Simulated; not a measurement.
# GePb3O5: densities and their differences, part 2 of 2

Aim: see in GePb3O5 how the density differs from that of free atoms, which states sit where, where an added electron goes, how the density follows a moved atom and how compression changes the bonding charge. The geometry is as listed and is not relaxed.

DFT PBE, scalar-relativistic, plane waves, PAW.

### Step 7. The cell at 94 % of its volume

Fractional coordinates and the k mesh are kept.

input.yaml

```yaml
crystal:
  lattice:
    - [3.7112462173, -3.7661294882, 0.0]
    - [3.7112462173, 3.7661294882, 0.0]
    - [0.0, 0.0, 5.3886326538]
  atoms:
    - { symbol: Ge, position: [0.0, 0.0, 0.483373] }
    - { symbol: Pb, position: [0.5, 0.5, 0.451866] }
    - { symbol: Pb, position: [0.5, 0.0, 0.978534] }
    - { symbol: Pb, position: [0.0, 0.5, 0.978534] }
    - { symbol: O, position: [0.813454, 0.186546, 0.29054] }
    - { symbol: O, position: [0.809321, 0.809321, 0.672772] }
    - { symbol: O, position: [0.190679, 0.190679, 0.672772] }
    - { symbol: O, position: [0.186546, 0.813454, 0.29054] }
    - { symbol: O, position: [0.5, 0.5, 0.030988] }
basis:
  ecutwfc: 420
  fft_grid_basis: typed
kpoints:
  mp_grid: { grid: [6, 6, 6] }
hamiltonian:
  xc: pbe
  pseudopotentials: { kind: paw }
scf:
  occupations: { method: gaussian, width: 0.05 }
output:
  forces: true
  stress: true
  eigenvalues: true
  bader: true
  write_density: true
  volumetric_format: npy
  elf: true
```

Launch:

```sh
$ dft run input.yaml --threads 2 --pin off --max-ram 4096MiB --backend cpu --events-out ev --progress --plain --runs-dir out
```

Output:

```text
Warning: RAYON_NUM_THREADS=2 ignored (pool sized by the plan → 2); use --threads N
Engine: dft, aarch64-unknown-linux-gnu
Pseudopotentials: kind: paw
Pseudopotential: Ge, paw, valence charge 14, recommended cutoff 420 eV (normal), Ge.paw
Pseudopotential: Pb, paw, valence charge 14, recommended cutoff 420 eV (normal), Pb.paw
Pseudopotential: O, paw, valence charge 6, recommended cutoff 420 eV (normal), O.paw
Functional definition: PBE
  parameter kappa = 0.804
  parameter beta = 0.06672455060314922
  exchange = pbe_x(kappa = kappa, mu = beta*pi^2/3)
  correlation = pbe_c(beta = beta)
Crystal: 9 atoms, lattice volume = 150.634 Å³
Basis set: ecut = 420 eV, 2947 PW (Γ), exchange–correlation on 72×72×80 points (8 copies of the dense FFT grid, shifted against one another)
Bands: 52, of which v1, the nominal top of the filled ones, is band 43 counted from 1 (42 counted from 0)
Symmetry: 4 space group operations
Space group: Cmm2 (ITA 35), of the structure as read, at distance tolerance 5.3e-5 Å
k-points: 52 of 216 (time reversal used)
Non-local potential: Ge, projectors of the file, l = 0: 2, l = 1: 2, l = 2: 3, l = 3: 1
Non-local potential: Pb, projectors of the file, l = 0: 2, l = 1: 2, l = 2: 2, l = 3: 2
Non-local potential: O, projectors of the file, l = 0: 2, l = 1: 2, l = 2: 1
PAW form: soft (Blöchl's): semilocal exchange-correlation on the pseudo side does not see the compensation charge
PAW one-centre angular grid: Ge, 590 points (default); XC on 64 Gauss nodes
PAW one-centre angular grid: Pb, 590 points (default); XC on 64 Gauss nodes
PAW one-centre angular grid: O, 110 points (default); XC on 64 Gauss nodes
Initial density: superposition of atomic densities (neutral atoms: chi_scale 0, normalization atom), corrected by the library's trained network
Initial wavefunctions: pseudopotential atomic-orbital guess
Functional: x = pbe(κ = 0.804, μ = 0.2195149727645171), c = pbe(β = 0.06672455060314922)
SCF iter   1: F=—  HF=-42849.887457 eV  |F-HF|=—  |Δ(HF+E_count)|=         —  Δρ=3.56e-3  dr2=2.34e-2  ethr=1.77e-3  ⟨swp⟩=7.1  Hψ=10688  notcnv=0  defer=29
preconditioner: auto → Resta (q_TF=auto, 2.485 Å⁻¹)  ε∞=3.9  [insulator: Δε(μ)=1.723 eV  Ē_g=16.558 eV  σ=0.050 eV  W_gap=1.00  n_scr=32 (ndim 8)  ℏωp=28.1 eV  f_vac=0.041  D(μ)=0.00/eV (n_scr^D=0)  ε∞_Penn≈3.9]
SCF iter   2: F=—  HF=-42849.887599 eV  |F-HF|=—  |Δ(HF+E_count)|=   1.42e-4  Δρ=2.28e-3  dr2=5.40e-3  ethr=2.72e-5  ⟨swp⟩=2.1  Hψ=5348  notcnv=0  defer=159
SCF iter   3: F=—  HF=-42849.887096 eV  |F-HF|=—  |Δ(HF+E_count)|=   5.04e-4  Δρ=8.12e-4  dr2=1.09e-3  ethr=6.28e-6  ⟨swp⟩=2.0  Hψ=4308  notcnv=0  defer=159
SCF iter   4: F=—  HF=-42849.887424 eV  |F-HF|=—  |Δ(HF+E_count)|=   3.29e-4  Δρ=6.83e-4  dr2=6.40e-4  ethr=1.27e-6  ⟨swp⟩=2.0  Hψ=3440  notcnv=0  defer=159
SCF iter   5: F=—  HF=-42849.887334 eV  |F-HF|=—  |Δ(HF+E_count)|=   9.06e-5  Δρ=1.30e-4  dr2=2.59e-5  ethr=7.44e-7  ⟨swp⟩=2.0  Hψ=4268  notcnv=0  defer=159
SCF iter   6: F=—  HF=-42849.887354 eV  |F-HF|=—  |Δ(HF+E_count)|=   2.06e-5  Δρ=3.87e-5  dr2=2.54e-6  ethr=3.01e-8  ⟨swp⟩=2.0  Hψ=4768  notcnv=0  defer=159
SCF iter   7: F=—  HF=-42849.887356 eV  |F-HF|=—  |Δ(HF+E_count)|=   1.34e-6  Δρ=2.01e-5  dr2=6.50e-7  ethr=2.96e-9  ⟨swp⟩=2.0  Hψ=4766  notcnv=0  defer=159
SCF iter   8: F=—  HF=-42849.887356 eV  |F-HF|=—  |Δ(HF+E_count)|=   3.43e-8  Δρ=1.08e-5  dr2=2.31e-7  ethr=7.56e-10  ⟨swp⟩=2.0  Hψ=4727  notcnv=0  defer=159
SCF iter   9: F=—  HF=-42849.887356 eV  |F-HF|=—  |Δ(HF+E_count)|=   1.09e-7  Δρ=9.47e-6  dr2=1.33e-7  ethr=1.16e-10  ⟨swp⟩=11.0  Hψ=12631  notcnv=0
SCF iter  10: F=-42849.887356 eV  HF=-42849.887356 eV  |F-HF|=4.04e-9  |Δ(HF+E_count)|=   1.11e-8  Δρ=1.38e-6  dr2=2.80e-9  ethr=1.16e-10  ⟨swp⟩=5.3  Hψ=9797  notcnv=0
SCF 1 converged in 10 iterations: F = -42849.887356 eV  dr2 = 2.80e-9
SCF converged after 10 iterations
Free energy (F): -42849.887356 eV
Harris-Foulkes:  -42849.887356 eV  (|F-HF|=4.04e-9)
Internal energy: -42849.887356 eV  (E = F + TS)
E sigma→0 (E₀):  -42849.887356 eV
Fermi energy:    9.513343 eV
--- Per-component energies (eV) ---
  E_band       = -283.982641
  E_kinetic    = 1850.187364
  E_local      = -7503.933348  (includes V_loc(G=0)·N_el)
  E_nonlocal   = 1717.031941
  E_hartree    = 3038.255198
  E_xc         = -1110.285940
  E_vxc        = -936.519484  (∫ρ·V_xc dr)
  E_paw        = -34022.289095  (= ΣΔE_a)
  E_vpaw       = -1487.272345  (= ΣTr[D̂ρ^β])
  E_aug_tail   = 0.012433  (compensation charges beyond the density's cutoff)
  E_ewald      = -6818.865909
  E_smearing   = -0.000000  (= −TS)
  E_closure    = 0.000000  (closes the sum)
  Σ components = -42849.887356   (vs F -42849.887356, Δ=0.00e0)
--- Forces (eV/Å), atoms counted from 1 ---
  atom   1  Ge    -0.00000000    -0.00000000     0.04218619
  atom   2  Pb     0.00000000    -0.00000000     0.33572300
  atom   3  Pb     0.00000000     0.00000000    -0.04849943
  atom   4  Pb     0.00000000    -0.00000000    -0.04849943
  atom   5  O     -0.00000000     0.53264204    -0.40650861
  atom   6  O     -0.56593621     0.00000000     0.38215967
  atom   7  O      0.56593621    -0.00000000     0.38215967
  atom   8  O      0.00000000    -0.53264204    -0.40650861
  atom   9  O     -0.00000000    -0.00000000    -0.23221514
  max |Σ_I F_I| component: 2.67e-6 eV/Å
--- Stress (GPa, compression-positive) ---
        6.407304      -0.000000       0.000000
       -0.000000       6.648438       0.000000
        0.000000       0.000000       7.263188
  P = ⅓ Tr σ = 6.7730 GPa (67.730 kbar)
--- Band table (eV; the first three rows and the last of 52) ---
  k-point 0: bands = ["-15.5686", "-15.5651", "-15.5624", "-15.2839", "-15.2688", "-10.5571", "-9.0491", "-9.0247", "-8.9809", "-8.5247", "-7.4531", "-7.3872", "-7.3842", "-7.3769", "-7.3688", "-7.2612", "-7.2494", "-7.2228", "-7.2004", "-7.1857", "-7.1748", "-7.0645", "-7.0399", "-7.0205", "-6.1975", "-0.0884", "1.5465", "1.6809", "3.3740", "3.6879", "3.8080", "3.8581", "5.5685", "5.6052", "5.6712", "5.6747", "5.6968", "5.7742", "6.4773", "6.5798", "6.8269", "7.2906", "7.6302", "11.3420", "11.4369", "11.6131", "14.2716", "14.3159", "14.3266", "14.8651", "15.8137", "15.8618"]
  k-point 1: bands = ["-15.5686", "-15.5651", "-15.5626", "-15.2838", "-15.2688", "-10.5367", "-9.0746", "-9.0290", "-8.9846", "-8.4952", "-7.4530", "-7.4007", "-7.3797", "-7.3735", "-7.3655", "-7.2609", "-7.2494", "-7.2202", "-7.2133", "-7.1895", "-7.1801", "-7.0697", "-7.0234", "-7.0191", "-6.2189", "-0.0073", "1.4211", "1.7251", "3.0908", "3.6269", "3.7775", "3.9447", "5.3872", "5.4118", "5.4210", "5.8491", "5.9725", "6.0764", "6.5487", "6.7158", "6.8478", "7.5497", "7.7728", "11.2922", "11.4344", "11.7206", "14.0719", "14.0819", "14.2605", "14.6221", "15.7100", "15.7490"]
  k-point 2: bands = ["-15.5686", "-15.5651", "-15.5628", "-15.2838", "-15.2687", "-10.4938", "-9.1264", "-9.0376", "-8.9919", "-8.4354", "-7.4545", "-7.4260", "-7.3700", "-7.3636", "-7.3570", "-7.2601", "-7.2495", "-7.2390", "-7.2192", "-7.1979", "-7.1853", "-7.0867", "-7.0140", "-6.9935", "-6.2621", "0.1572", "1.2583", "1.8225", "2.6110", "3.5028", "3.6190", "4.0762", "4.9406", "5.3955", "5.4894", "6.0611", "6.0628", "6.1656", "6.7415", "6.9841", "7.1990", "7.9292", "8.1623", "11.0590", "11.6959", "12.0411", "13.4852", "13.5804", "13.6081", "14.1476", "15.3089", "15.5409"]
  k-point 51: bands = ["-15.5694", "-15.5658", "-15.5631", "-15.2835", "-15.2685", "-10.4941", "-9.0438", "-9.0096", "-8.9613", "-8.0689", "-7.4459", "-7.4254", "-7.3857", "-7.3639", "-7.3563", "-7.3534", "-7.3130", "-7.2382", "-7.2364", "-7.2326", "-7.1649", "-7.0989", "-7.0335", "-7.0205", "-6.6194", "0.6125", "0.6634", "0.8050", "1.1681", "4.8728", "4.8855", "5.0720", "5.5185", "5.5454", "5.5473", "6.0093", "6.0641", "6.2500", "6.2830", "6.3348", "8.0561", "8.1969", "8.4331", "10.3719", "11.6203", "11.7530", "11.9051", "14.1712", "14.2032", "14.7252", "15.3004", "15.5116"]
--- Bader charges: 9 sites ---
  site symbol  charge [e]  shift [e]
     0     Ge      2.3010     0.0253
     1     Pb      1.2749     0.0001
     2     Pb      1.3032     0.0000
     3     Pb      1.3032     0.0000
     4      O     -1.2506     0.0062
     5      O     -1.2526     0.0063
     6      O     -1.2526     0.0063
     7      O     -1.2506     0.0062
     8      O     -1.1759     0.0000
  estimated error of the sums over rays = 5.1e-4 e
```

Run time: 1.7 min. Hardware: 2 threads of Arm Neoverse N1, shared host; peak memory 0.57 GiB.

Deformation density at this volume.

Deformation density in a lattice plane of the grid's cell (edges 5.29 and 5.39 Å, at 0.500 of the third edge), which holds Pb and O.

Ten even steps from '0' (-98.02 × 10⁻³ e/Å³) to '9' (163.39 × 10⁻³ e/Å³):
```
013432345788888754323431
224432334567776543323442
443322233445554433222334
332222233334443333222223
222222223333333332222222
222222222333333322222222
222232223344444332223222
333332223355655332223333
333322223444444432222333
333322223321112332222333
333322223321112332222333
333322222343334322222333
333222222234443222222233
222222221111111112222222
222222222233333222222222
222222233457775433222222
332222335689998653322223
443322346787778764322334
124422356885258865322442
003432356898689865323430
```
Columns run along the first of these edges and rows up along the second, over one cell in 24 and 20 even steps from the bottom left corner. Atoms in the plane (fractional): Pb at (0.50, 0.45), Pb at (1.00, 0.98), O at (0.50, 0.03).

**Where does charge go when the atoms form this crystal?**

Ge–O (1.74 Å): Δρ is +0.16 e/Å³ at the midpoint.
O–Pb (2.27 Å): Δρ is +0.01 e/Å³ at the midpoint, with little build-up between the atoms.
O–Pb (2.52 Å): Δρ is −0.01 e/Å³ at the midpoint, with little build-up between the atoms.
In all about 0.29 e an atom is rearranged against the free atoms.
Bader charges: Ge +2.30, Pb +1.29 and O −1.25 to −1.18 e.

### Step 8. Summary of results

The summary covers parts 1 to 2.

```
                         quantity                                                                        value
                  gap on the mesh                                                                      1.64 eV
                         pressure                                                                      0.1 GPa
                    Bader charges                              Ge +2.25, Pb +1.27 to +1.30, O -1.24 to -1.17 e
      the top of the valence band                                                 O 2p (80 %) and Pb 6s (15 %)
the bottom of the conduction band                                    Pb 6p (70 %), O 2p (15 %) and O 2s (10 %)
stiffness against the shift of O8                                                                    3.5 eV/Å²
                   at 94 % volume  6.8 GPa, gap 1.72 eV, Bader Ge +2.30, Pb +1.27 to +1.30, O -1.25 to -1.18 e
```

What this shows: In space (atomic cells sized by Bader volumes, not orbital character) the change of density that the added electron brings, screening included, divides as Pb about 60 %, O about 35 % and Ge little; this need not match the band edge's orbital character. Ge–O goes from 1.78 to 1.74 Å with the volume, and the deformation density at its midpoint from +0.15 to +0.16 e/Å³. These runs have no spin-orbit coupling; with Pb it would split and shift bands. Spin polarisation is off in the runs that give these values; a magnetic solution could lie lower.

These are semilocal Kohn-Sham gaps, which aren't the measured quantity. Such gaps usually fall short of the measured ones; spin-orbit coupling, left out here, narrows gaps with Pb, so the two errors partly cancel. In a charged cell the pressure and stress hold a term of the neutralising background, so they aren't those of the solid.
